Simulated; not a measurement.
# InSb₃: one atom moved over a plane, part 2 of 4

Aim: map the energy of InSb₃ (Pm-3m, No. 221; 8 atoms in the cell) over two coordinates, and find its wells, ridges and stiffness.

DFT LDA+D3(BJ), scalar-relativistic, plane waves, PAW. The steps go on from the part before.

## 3. Relaxing cell and atoms

File input.yaml:

```yaml
crystal:
  lattice:
    - [4.806367, 0.0, 0.0]
    - [0.0, 4.806367, 0.0]
    - [0.0, 0.0, 4.806367]
  atoms:
    - { symbol: In, position: [0.0, 0.0, 0.0] }
    - { symbol: Sb, position: [0.5, 0.0, 0.5] }
    - { symbol: Sb, position: [0.0, 0.5, 0.5] }
    - { symbol: Sb, position: [0.5, 0.5, 0.0] }
basis:
  ecutwfc: 420
kpoints:
  mp_grid: { grid: [10, 10, 10] }
hamiltonian:
  xc: lda
  pseudopotentials: { kind: paw, paw: { folder: soft_1 } }
  dispersion: d3bj
scf:
  occupations: { method: gaussian, width: 0.1 }
output:
  forces: true
  stress: true
  eigenvalues: true
  write_density: true
  write_potential: true
  elf: true
  volumetric_format: npy
relax:
  adjacent_minimum: "off"
  f_tol: 0.005
  max_steps: 80
  cell: { stress_tol: 0.05 }
```

Launch:

```bash
> dft run input.yaml --threads 4 --pin off --max-ram 8192MiB --backend cpu --events-out ev --progress --plain --runs-dir out
```

Standard output:

```text
Warning: <dir> the record states the generating functional pbe (its physics header spells it `PBE`), which answers neither for hamiltonian.xc's functional nor for the lda family's — results may be inconsistent (PPs are generated against a specific XC)
Warning: <dir> the record states the generating functional pbe (its physics header spells it `PBE`), which answers neither for hamiltonian.xc's functional nor for the lda family's — results may be inconsistent (PPs are generated against a specific XC)
Warning: the engine holds no damping parameters fitted to this dispersion correction and functional, so the run takes those fitted to pbe (hamiltonian.dispersion, under Limitations)
Warning: RAYON_NUM_THREADS=4 ignored (pool sized by the plan → 4); use --threads N
Engine: dft, x86_64-unknown-linux-gnu
Pseudopotentials: kind: paw
Pseudopotential: In, paw, valence charge 13, recommended cutoff 420 eV (normal), <dir>
Pseudopotential: Sb, paw, valence charge 15, recommended cutoff 420 eV (normal), <dir>
Functional definition: SPW92
  exchange = slater_x
  correlation = pw_c
Crystal: 4 atoms, lattice volume = 111.033 Å³
Basis set: ecut = 420 eV, 2109 PW (Γ)
Bands: 35, of which v1, the nominal top of the filled ones, is band 29 counted from 1 (28 counted from 0)
Symmetry: 48 space group operations
Space group: Pm-3m (ITA 221), of the structure as read, at distance tolerance 4.8e-5 Å
k-points: 56 of 1000
Non-local potential: In, projectors of the file, l = 0: 2, l = 1: 2, l = 2: 2, l = 3: 1
Non-local potential: Sb, projectors of the file, l = 0: 2, l = 1: 2, l = 2: 2, l = 3: 1
PAW form: soft (Blöchl's): semilocal exchange-correlation on the pseudo side does not see the compensation charge
PAW frozen core: In, regenerated for the run's functional, and the local potential with it (the file was generated under x = pbe(κ = 0.804, μ = 0.2195149727645171), c = pbe(β = 0.06672455060314922))
PAW frozen core: Sb, regenerated for the run's functional, and the local potential with it (the file was generated under x = pbe(κ = 0.804, μ = 0.2195149727645171), c = pbe(β = 0.06672455060314922))
PAW one-centre angular grid: In, 590 points (default); XC on 64 Gauss nodes
PAW one-centre angular grid: Sb, 590 points (default); XC on 64 Gauss nodes
Initial density: superposition of atomic densities (chi_scale 0.1, normalization cell, long waves kept (reshape's long-wave potential 0.00 eV rms))
Initial wavefunctions: pseudopotential atomic-orbital guess
Functional: x = slater, c = lda
SCF iter   1: F=—  HF=-24466.109898 eV  |F-HF|=—  |Δ(HF+E_count)|=         —  Δρ=1.35e-2  dr2=4.81e-1  ethr=3.10e-3  ⟨swp⟩=7.3  Hψ=9133  notcnv=0
preconditioner: auto → Kerker (q_TF=auto, 2.448 Å⁻¹)  [metal: Δε(μ)=0.050 eV  Ē_g=10.849 eV  σ=0.100 eV  W_gap=0.28  n_scr=26 (ndim 8)  ℏωp=18.6 eV  f_vac=0.000  D(μ)=1.70/eV (n_scr^D=6)]
SCF iter   2: F=—  HF=-24465.995228 eV  |F-HF|=—  |Δ(HF+E_count)|=   1.15e-1  Δρ=7.79e-3  dr2=1.96e-1  ethr=8.29e-4  ⟨swp⟩=2.0  Hψ=2670  notcnv=0  defer=62
SCF iter   3: F=—  HF=-24465.924735 eV  |F-HF|=—  |Δ(HF+E_count)|=   7.05e-2  Δρ=1.53e-3  dr2=9.94e-3  ethr=3.38e-4  ⟨swp⟩=2.0  Hψ=2594  notcnv=0  defer=62
SCF iter   4: F=—  HF=-24465.921802 eV  |F-HF|=—  |Δ(HF+E_count)|=   2.93e-3  Δρ=4.70e-4  dr2=4.78e-4  ethr=1.71e-5  ⟨swp⟩=2.0  Hψ=2411  notcnv=0  defer=62
SCF iter   5: F=—  HF=-24465.921707 eV  |F-HF|=—  |Δ(HF+E_count)|=   9.54e-5  Δρ=1.39e-4  dr2=3.87e-5  ethr=8.24e-7  ⟨swp⟩=2.0  Hψ=2352  notcnv=0  defer=62
SCF iter   6: F=—  HF=-24465.921692 eV  |F-HF|=—  |Δ(HF+E_count)|=   1.50e-5  Δρ=3.91e-5  dr2=2.38e-6  ethr=6.67e-8  ⟨swp⟩=3.0  Hψ=3768  notcnv=0  defer=61
SCF iter   7: F=-24465.921690 eV  HF=-24465.921690 eV  |F-HF|=2.86e-8  |Δ(HF+E_count)|=   1.13e-6  Δρ=8.24e-6  dr2=7.10e-8  ethr=1.72e-10  ⟨swp⟩=12.4  Hψ=15111  notcnv=0
SCF 1 converged in 7 iterations: F = -24465.921690 eV  dr2 = 7.10e-8
relax step   1: F+E_penalty+E_count = -24465.92169035 eV  Δ(F+E_penalty+E_count) = +0.000e0 eV  max|allowed force component| = 2.794e-29 eV/Å  Δτ_max = 0.0000 Å  P = -6.414 GPa  Ω = 111.033 Å³  (7 SCF iters, dr2 threshold 1.00e-7 eV, accepted)
Crystal: 4 atoms, lattice volume = 95.696 Å³
Basis set: ecut = 420 eV, 1863 PW (Γ)
Initial density: handed on by an earlier stage of this run
Initial wavefunctions: those handed on with the density
iter 1 solved again at ethr=7.45e-6 eV; its pass at ethr=3.10e-3 eV (dr2=4.32e-3 eV) is discarded
SCF iter   1: F=—  HF=-24466.183155 eV  |F-HF|=—  |Δ(HF+E_count)|=         —  Δρ=2.04e-3  dr2=4.58e-3  ethr=7.45e-6  ⟨swp⟩=2.6  Hψ=12143  notcnv=0
preconditioner: auto → Kerker (q_TF=auto, 2.510 Å⁻¹)  [metal: Δε(μ)=0.003 eV  Ē_g=11.262 eV  σ=0.100 eV  W_gap=0.02  n_scr=26 (ndim 8)  ℏωp=20.1 eV  f_vac=0.000  D(μ)=1.38/eV (n_scr^D=6)]
SCF iter   2: F=—  HF=-24466.182951 eV  |F-HF|=—  |Δ(HF+E_count)|=   2.03e-4  Δρ=1.27e-3  dr2=2.08e-3  ethr=7.45e-6  ⟨swp⟩=1.3  Hψ=2231  notcnv=0
SCF iter   3: F=—  HF=-24466.182738 eV  |F-HF|=—  |Δ(HF+E_count)|=   2.13e-4  Δρ=2.70e-4  dr2=1.68e-4  ethr=3.58e-6  ⟨swp⟩=2.0  Hψ=2324  notcnv=0
SCF iter   4: F=—  HF=-24466.182695 eV  |F-HF|=—  |Δ(HF+E_count)|=   4.37e-5  Δρ=8.64e-5  dr2=1.24e-5  ethr=2.90e-7  ⟨swp⟩=2.0  Hψ=2466  notcnv=0
SCF iter   5: F=-24466.182693 eV  HF=-24466.182693 eV  |F-HF|=1.79e-7  |Δ(HF+E_count)|=   1.83e-6  Δρ=1.94e-5  dr2=3.51e-7  ethr=6.90e-10  ⟨swp⟩=9.7  Hψ=14946  notcnv=0
SCF 2 converged in 5 iterations: F = -24466.182693 eV  dr2 = 3.51e-7
relax step   2: F+E_penalty+E_count = -24466.18269263 eV  Δ(F+E_penalty+E_count) = -2.610e-1 eV  max|allowed force component| = 5.243e-30 eV/Å  Δτ_max = 0.0000 Å  P = +2.256 GPa  Ω = 95.696 Å³  energy of the carried Pulay correction = +2.231e-3 eV  (5 SCF iters, dr2 threshold 4.00e-7 eV, accepted)
Crystal: 4 atoms, lattice volume = 99.263 Å³
Basis set: ecut = 420 eV, 1935 PW (Γ)
iter 1 solved again at ethr=3.44e-7 eV; its pass at ethr=3.10e-3 eV (dr2=1.99e-4 eV) is discarded
SCF iter   1: F=—  HF=-24466.200855 eV  |F-HF|=—  |Δ(HF+E_count)|=         —  Δρ=5.53e-4  dr2=2.81e-4  ethr=3.44e-7  ⟨swp⟩=3.0  Hψ=12133  notcnv=0
preconditioner: auto → Kerker (q_TF=auto, 2.495 Å⁻¹)  [metal: Δε(μ)=0.013 eV  Ē_g=11.101 eV  σ=0.100 eV  W_gap=0.07  n_scr=26 (ndim 8)  ℏωp=19.7 eV  f_vac=0.000  D(μ)=1.49/eV (n_scr^D=6)]
SCF iter   2: F=—  HF=-24466.200848 eV  |F-HF|=—  |Δ(HF+E_count)|=   6.92e-6  Δρ=3.46e-4  dr2=1.17e-4  ethr=3.44e-7  ⟨swp⟩=2.2  Hψ=2440  notcnv=0
SCF iter   3: F=—  HF=-24466.200844 eV  |F-HF|=—  |Δ(HF+E_count)|=   4.58e-6  Δρ=7.05e-5  dr2=9.01e-6  ethr=2.01e-7  ⟨swp⟩=2.1  Hψ=2332  notcnv=0
SCF iter   4: F=—  HF=-24466.200842 eV  |F-HF|=—  |Δ(HF+E_count)|=   2.15e-6  Δρ=2.13e-5  dr2=8.12e-7  ethr=1.55e-8  ⟨swp⟩=2.7  Hψ=2805  notcnv=0
SCF iter   5: F=-24466.200842 eV  HF=-24466.200842 eV  |F-HF|=6.82e-9  |Δ(HF+E_count)|=   1.18e-7  Δρ=3.92e-6  dr2=2.00e-8  ethr=6.90e-10  ⟨swp⟩=10.6  Hψ=13746  notcnv=0
SCF 3 converged in 5 iterations: F = -24466.200842 eV  dr2 = 2.00e-8
relax step   3: F+E_penalty+E_count = -24466.20084156 eV  Δ(F+E_penalty+E_count) = -1.815e-2 eV  max|allowed force component| = 1.296e-29 eV/Å  Δτ_max = 0.0000 Å  P = -0.482 GPa  Ω = 99.263 Å³  energy of the carried Pulay correction = +1.683e-3 eV  (5 SCF iters, dr2 threshold 4.00e-7 eV, accepted)
Crystal: 4 atoms, lattice volume = 98.615 Å³
iter 1 solved again at ethr=3.17e-8 eV; its pass at ethr=3.10e-3 eV (dr2=1.84e-5 eV) is discarded
SCF iter   1: F=—  HF=-24466.201974 eV  |F-HF|=—  |Δ(HF+E_count)|=         —  Δρ=9.69e-5  dr2=8.95e-6  ethr=3.17e-8  ⟨swp⟩=3.1  Hψ=10162  notcnv=0
preconditioner: auto → Kerker (q_TF=auto, 2.497 Å⁻¹)  [metal: Δε(μ)=0.020 eV  Ē_g=11.127 eV  σ=0.100 eV  W_gap=0.11  n_scr=26 (ndim 8)  ℏωp=19.8 eV  f_vac=0.000  D(μ)=1.47/eV (n_scr^D=6)]
SCF iter   2: F=—  HF=-24466.201974 eV  |F-HF|=—  |Δ(HF+E_count)|=   3.20e-7  Δρ=6.10e-5  dr2=3.87e-6  ethr=1.54e-8  ⟨swp⟩=1.7  Hψ=2517  notcnv=0
SCF iter   3: F=-24466.201973 eV  HF=-24466.201973 eV  |F-HF|=1.30e-7  |Δ(HF+E_count)|=   2.18e-7  Δρ=1.18e-5  dr2=2.65e-7  ethr=6.90e-10  ⟨swp⟩=9.0  Hψ=14606  notcnv=0
SCF 4 converged in 3 iterations: F = -24466.201973 eV  dr2 = 2.65e-7
relax step   4: F+E_penalty+E_count = -24466.20197332 eV  Δ(F+E_penalty+E_count) = -1.132e-3 eV  max|allowed force component| = 6.377e-30 eV/Å  Δτ_max = 0.0000 Å  P = -0.026 GPa  Ω = 98.615 Å³  energy of the carried Pulay correction = +1.781e-3 eV  (3 SCF iters, dr2 threshold 4.00e-7 eV, accepted)
Initial wavefunctions: pseudopotential atomic-orbital guess (no wavefunctions were taken with the density)
iter 1 solved again at ethr=2.80e-7 eV; its pass at ethr=3.10e-3 eV (dr2=1.63e-4 eV) is discarded
SCF iter   1: F=—  HF=-24466.200529 eV  |F-HF|=—  |Δ(HF+E_count)|=         —  Δρ=1.00e-4  dr2=2.04e-6  ethr=2.80e-7  ⟨swp⟩=3.0  Hψ=13465  notcnv=0
preconditioner: auto → Kerker (q_TF=auto, 2.497 Å⁻¹)  [metal: Δε(μ)=0.020 eV  Ē_g=11.128 eV  σ=0.100 eV  W_gap=0.11  n_scr=26 (ndim 8)  ℏωp=19.8 eV  f_vac=0.000  D(μ)=1.48/eV (n_scr^D=6)]
SCF iter   2: F=—  HF=-24466.200527 eV  |F-HF|=—  |Δ(HF+E_count)|=   2.38e-6  Δρ=5.11e-5  dr2=6.08e-7  ethr=3.51e-9  ⟨swp⟩=2.1  Hψ=3286  notcnv=0
SCF iter   3: F=—  HF=-24466.200527 eV  |F-HF|=—  |Δ(HF+E_count)|=   6.63e-8  Δρ=1.15e-5  dr2=8.27e-8  ethr=1.05e-9  ⟨swp⟩=2.6  Hψ=3319  notcnv=0
SCF iter   4: F=—  HF=-24466.200527 eV  |F-HF|=—  |Δ(HF+E_count)|=   2.16e-8  Δρ=1.57e-6  dr2=3.87e-9  ethr=1.43e-10  ⟨swp⟩=2.1  Hψ=2429  notcnv=0
SCF iter   5: F=—  HF=-24466.200527 eV  |F-HF|=—  |Δ(HF+E_count)|=  7.20e-10  Δρ=6.51e-7  dr2=6.33e-10  ethr=6.67e-12  ⟨swp⟩=2.0  Hψ=2689  notcnv=0
SCF iter   6: F=-24466.200527 eV  HF=-24466.200527 eV  |F-HF|=2.18e-11  |Δ(HF+E_count)|=  1.75e-10  Δρ=1.45e-7  dr2=3.21e-11  ethr=1.00e-12  ⟨swp⟩=4.9  Hψ=10109  notcnv=0
SCF 5 converged in 6 iterations: F = -24466.200527 eV  dr2 = 3.21e-11
relax step   5: F+E_penalty+E_count = -24466.20052659 eV  Δ(F+E_penalty+E_count) = +1.447e-3 eV  max|allowed force component| = 7.119e-30 eV/Å  Δτ_max = 0.0000 Å  P = -0.036 GPa  Ω = 98.615 Å³  stress off target by 3.65e-2 GPa  SCF on the basis re-selected at this cell (its energy is not comparable with the rows above)  (6 SCF iters)
basis re-selected at this cell: Δ(F+E_penalty+E_count) = +1.447e-3 eV, ΔP = -0.010 GPa vs the last step (what re-selecting the basis moved, of the pressure what is left beyond the Pulay correction that the steps carried, after the strain that the cell walked since its last selection, with what the two solves' SCF thresholds leave and, on support functions, any second-order correction that the steps lacked; it is no measure of the basis error at this ecutwfc). The dense FFT grid was sized anew with the basis: this SCF ran on 32×32×32 points, the steps before it on 36×36×36, so part of this shift can come from that change (see relax.cell in the input reference). This SCF's stress stands 3.65e-2 GPa from its target on what of the cell is left free (relax.cell.stress_tol is 5.00e-2 GPa) and its largest allowed force component is 7.12e-30 eV/Å (relax.f_tol is 5.00e-3 eV/Å): within both
SCF converged after 6 iterations
Free energy (F): -24466.200527 eV
Harris-Foulkes:  -24466.200527 eV  (|F-HF|=2.18e-11)
Internal energy: -24466.193143 eV  (E = F + TS)
E sigma→0 (E₀):  -24466.196835 eV
Entropy (-TS):   -0.007384 eV (-1.846 meV/atom)
Fermi energy:    12.507487 eV
--- Per-component energies (eV) ---
  E_band       = -387.566385
  E_kinetic    = 713.502710
  E_local      = -5063.660754  (includes V_loc(G=0)·N_el)
  E_nonlocal   = 1509.434894
  E_hartree    = 2084.219702
  E_xc         = -443.692325
  E_vxc        = -371.554768  (∫ρ·V_xc dr)
  E_paw        = -17246.449116  (= ΣΔE_a)
  E_vpaw       = -1343.728114  (= ΣTr[D̂ρ^β])
  E_aug_tail   = 0.000467  (compensation charges beyond the density's cutoff)
  E_ewald      = -6019.452152
  E_disp       = -2.057534  (pairwise vdW)
  E_core_change = 1.960967  (= ΣΔE_core)
  E_smearing   = -0.007384  (= −TS)
  E_closure    = -0.000000  (closes the sum)
  Σ components = -24466.200527   (vs F -24466.200527, Δ=0.00e0)
--- Forces (eV/Å), atoms counted from 1 ---
  atom   1  In     0.00000000     0.00000000    -0.00000000
  atom   2  Sb     0.00000000     0.00000000     0.00000000
  atom   3  Sb    -0.00000000    -0.00000000     0.00000000
  atom   4  Sb     0.00000000    -0.00000000     0.00000000
  max |Σ_I F_I| component: 9.39e-30 eV/Å
--- Stress (GPa, compression-positive) ---
       -0.036460       0.000000       0.000000
        0.000000      -0.036460       0.000000
        0.000000       0.000000      -0.036460
  P = ⅓ Tr σ = -0.0365 GPa (-0.365 kbar)
--- Band table (eV; the first three rows and the last of 56) ---
  k-point 0: bands = ["-16.6785", "-16.6785", "-16.6785", "-16.6669", "-16.6053", "-16.6053", "-16.5779", "-16.5779", "-16.5766", "-16.5766", "-16.5766", "-16.5236", "-16.5236", "-16.5236", "-16.5213", "-1.9948", "-1.9948", "-1.9657", "-1.9657", "-1.9657", "-0.5496", "5.0873", "5.0873", "7.7054", "7.7054", "7.7054", "8.8570", "13.0410", "13.0410", "13.0410", "14.3667", "14.3667", "14.3667", "17.6091", "17.6091"]
  k-point 1: bands = ["-16.6781", "-16.6749", "-16.6749", "-16.6649", "-16.6051", "-16.6034", "-16.5797", "-16.5779", "-16.5770", "-16.5767", "-16.5767", "-16.5274", "-16.5274", "-16.5236", "-16.5230", "-1.9939", "-1.9925", "-1.9679", "-1.9679", "-1.9657", "-0.4811", "4.6874", "5.1037", "7.7289", "7.7860", "7.7860", "9.3869", "12.7969", "12.8764", "12.8764", "13.9580", "14.2101", "14.2101", "17.7411", "18.0364"]
  k-point 2: bands = ["-16.6771", "-16.6643", "-16.6643", "-16.6591", "-16.6047", "-16.5981", "-16.5848", "-16.5780", "-16.5778", "-16.5769", "-16.5769", "-16.5383", "-16.5383", "-16.5280", "-16.5236", "-1.9916", "-1.9867", "-1.9735", "-1.9735", "-1.9656", "-0.2769", "3.8491", "5.1479", "7.8359", "8.0248", "8.0248", "10.5529", "12.2739", "12.2818", "12.2818", "13.1853", "14.1760", "14.1760", "17.9449", "18.1862"]
  k-point 55: bands = ["-16.6423", "-16.6423", "-16.6423", "-16.6296", "-16.6296", "-16.6296", "-16.6162", "-16.5813", "-16.5813", "-16.5813", "-16.5642", "-16.5642", "-16.5270", "-16.5270", "-16.5270", "-2.0267", "-2.0267", "-2.0267", "-1.9400", "-1.9400", "3.2794", "3.2794", "3.2794", "6.1868", "6.9271", "6.9271", "6.9271", "7.4136", "16.5442", "16.5442", "16.6721", "16.6721", "16.6721", "19.4913", "19.4913"]
--- Relaxed structure (4 steps of the walk, 4 accepted, 1 SCFs on fresh bases) ---
  F+E_penalty+E_count = -24466.20052659 eV   max|allowed force component| = 7.119e-30 eV/Å   (the final SCF, on the basis selected at the relaxed cell)
  cell:  # Å, volume = 98.6155 Å³
    - [4.620067507174155, -8.345696425678021e-34, 2.5679065925163142e-33]
    - [6.419766481290786e-35, 4.620067507174155, 0.0]
    - [2.4395112628904986e-33, 0.0, 4.620067507174155]
  atoms:
    - { symbol: In, position: [1.5897065828654267e-38, -4.076170804416027e-40, 1.0190426606059457e-40] }
    - { symbol: Sb, position: [0.5, 4.076171075215794e-40, 0.5] }
    - { symbol: Sb, position: [-6.11425610999112e-39, 0.5, 0.5] }
    - { symbol: Sb, position: [0.5, 0.5, -7.133298764833727e-40] }
```

It took 7.7 s on 4 threads of Intel Xeon 6975P-C (Granite Rapids), shared host; peak memory 0.58 GiB.

The steps of the relaxation:

| step | energy from step 1 (eV/cell) | largest force component (eV/Å) | pressure (GPa) | volume (Å³) |
| --- | --- | --- | --- | --- |
| 1 | 0.0000 | 0.0000 | -6.41 | 111.03 |
| 2 | -0.2610 | 0.0000 | 2.26 | 95.70 |
| 3 | -0.2792 | 0.0000 | -0.48 | 99.26 |
| 4 | -0.2803 | 0.0000 | -0.03 | 98.62 |
| 5 | -0.2788 | 0.0000 | -0.04 | 98.62 |

Step 1 is the start. Step 5 repeats the geometry before it on a plane-wave basis chosen anew for that cell, so its energy need not be comparable with the rows above.

|  | before | after | change |
| --- | --- | --- | --- |
| a (Å) | 4.806 | 4.620 | -3.9 % |
| b (Å) | 4.806 | 4.620 | -3.9 % |
| c (Å) | 4.806 | 4.620 | -3.9 % |
| volume (Å³/atom) | 27.76 | 24.65 | -11.2 % |
| shortest distance (Å) | 3.399 | 3.267 | -3.9 % |
| space group (0.01 Å) | Pm-3m | Pm-3m | same |

The run keeps the 48 symmetry operations of the start, so it could not have lowered the symmetry.

Density in a lattice plane of the grid's cell (edges 4.62 and 4.62 Å, at 0.000 of the third edge), which holds In and Sb.

Ten even steps from ' ' (0.06 e/Å³) to '@' (15.64 e/Å³):
```
++++--::                                  ::--++
----::..                                  ..::--
....                                          ..
                                                
                                                
                                                
                      ......                    
                  ..::--==--::..                
                  ::==**%%**==::                
                  ::++%%@@%%++::                
                  ::==**%%**==::                
                  ..::--==--::..                
                      ......                    
                                                
                                                
                                                
....                                          ..
----::..                                  ..::--
++++--::                                  ::--++
****==::                                  ::==**
```
Columns run along the first of these edges and rows up along the second, over one cell in 24 and 20 even steps from the bottom left corner. Atoms in the plane (fractional): In at (0.00, 0.00), Sb at (0.50, 0.50).

ELF in the same plane.

Ten even steps from '0' (0.01) to '9' (0.47):
```
000355543221112234555300
113565543333333334556531
445555544455555444555554
555555556789998765555555
555555579999999997555555
444445799998889999754444
333457999876567899975433
222368998642224689986322
112469997411111479996421
112479997311311379997421
112469997411111479996421
222368998642224689986322
333457999876567899975433
444445799998889999754444
555555579999999997555555
555555556789998765555555
445555544455555444555554
113565543333333334556531
000355543221112234555300
000256543211111234565200
```
Columns run along the first of these edges and rows up along the second, over one cell in 24 and 20 even steps from the bottom left corner. Atoms in the plane (fractional): In at (0.00, 0.00), Sb at (0.50, 0.50).

Both are smooth fields of the valence electrons: close to the nuclei they are not physical.

Outside the cores ELF peaks at 0.47 on the Sb–In line, 1.2 Å from Sb.

## 4. Second relaxation

input.yaml, as its differences from that of step 3:

```diff
@@ -2,5 +2,5 @@
   lattice:
-    - [4.806367, 0.0, 0.0]
-    - [0.0, 4.806367, 0.0]
-    - [0.0, 0.0, 4.806367]
+    - [4.6200675072, 0.0, 0.0]
+    - [0.0, 4.6200675072, 0.0]
+    - [0.0, 0.0, 4.6200675072]
   atoms:
@@ -24,6 +24,2 @@
   eigenvalues: true
-  write_density: true
-  write_potential: true
-  elf: true
-  volumetric_format: npy
 relax:
```

Launch:

```bash
> dft run input.yaml --threads 4 --pin off --max-ram 8192MiB --backend cpu --events-out ev --progress --plain --runs-dir out
```

Standard output, cut to the lines that bear on the results:

```text
Warning: <dir> the record states the generating functional pbe (its physics header spells it `PBE`), which answers neither for hamiltonian.xc's functional nor for the lda family's — results may be inconsistent (PPs are generated against a specific XC)
[...]
Warning: the engine holds no damping parameters fitted to this dispersion correction and functional, so the run takes those fitted to pbe (hamiltonian.dispersion, under Limitations)
Warning: RAYON_NUM_THREADS=4 ignored (pool sized by the plan → 4); use --threads N
[...]
[... 2 set-up lines as earlier in the session ...]
[...]
        0.000000       0.000000      -0.036458
  P = ⅓ Tr σ = -0.0365 GPa (-0.365 kbar)
--- Band table (eV; the first three rows and the last of 56) ---
[...]
--- Relaxed structure (1 steps of the walk, 1 accepted, 1 SCFs on fresh bases) ---
  F+E_penalty+E_count = -24466.20052659 eV   max|allowed force component| = 1.931e-28 eV/Å   (the final SCF, on the basis selected at the relaxed cell)
  cell:  # Å, volume = 98.6155 Å³
    - [4.6200675072, 0.0, 0.0]
    - [0.0, 4.6200675072, 0.0]
    - [0.0, 0.0, 4.6200675072]
  atoms:
    - { symbol: In, position: [0.0, 0.0, 0.0] }
    - { symbol: Sb, position: [0.49999999999999994, 0.0, 0.49999999999999994] }
    - { symbol: Sb, position: [0.0, 0.49999999999999994, 0.49999999999999994] }
    - { symbol: Sb, position: [0.49999999999999994, 0.49999999999999994, 0.0] }
```

Wall time 2.6 s (4 threads of Intel Xeon 6975P-C (Granite Rapids), shared host); peak memory 0.54 GiB.

Step by step:

```csv
step,energy from step 1 (eV/cell),largest force component (eV/Å),pressure (GPa),volume (Å³)
1,0.0000,0.0000,-0.04,98.62
2,0.0000,0.0000,-0.04,98.62
```

Step 1 is the start. Step 2 repeats the geometry before it on a plane-wave basis chosen anew for that cell, so its energy need not be comparable with the rows above.

|  | before | after | change |
| --- | --- | --- | --- |
| a (Å) | 4.620 | 4.620 | 0.0 % |
| b (Å) | 4.620 | 4.620 | 0.0 % |
| c (Å) | 4.620 | 4.620 | 0.0 % |
| volume (Å³/atom) | 24.65 | 24.65 | 0.0 % |
| shortest distance (Å) | 3.267 | 3.267 | 0.0 % |
| space group (0.01 Å) | Pm-3m | Pm-3m | same |

Forces and stress were held to the start's 48 operations: a distortion of lower symmetry was not tested.

(Part 2 of 4 ends here.)
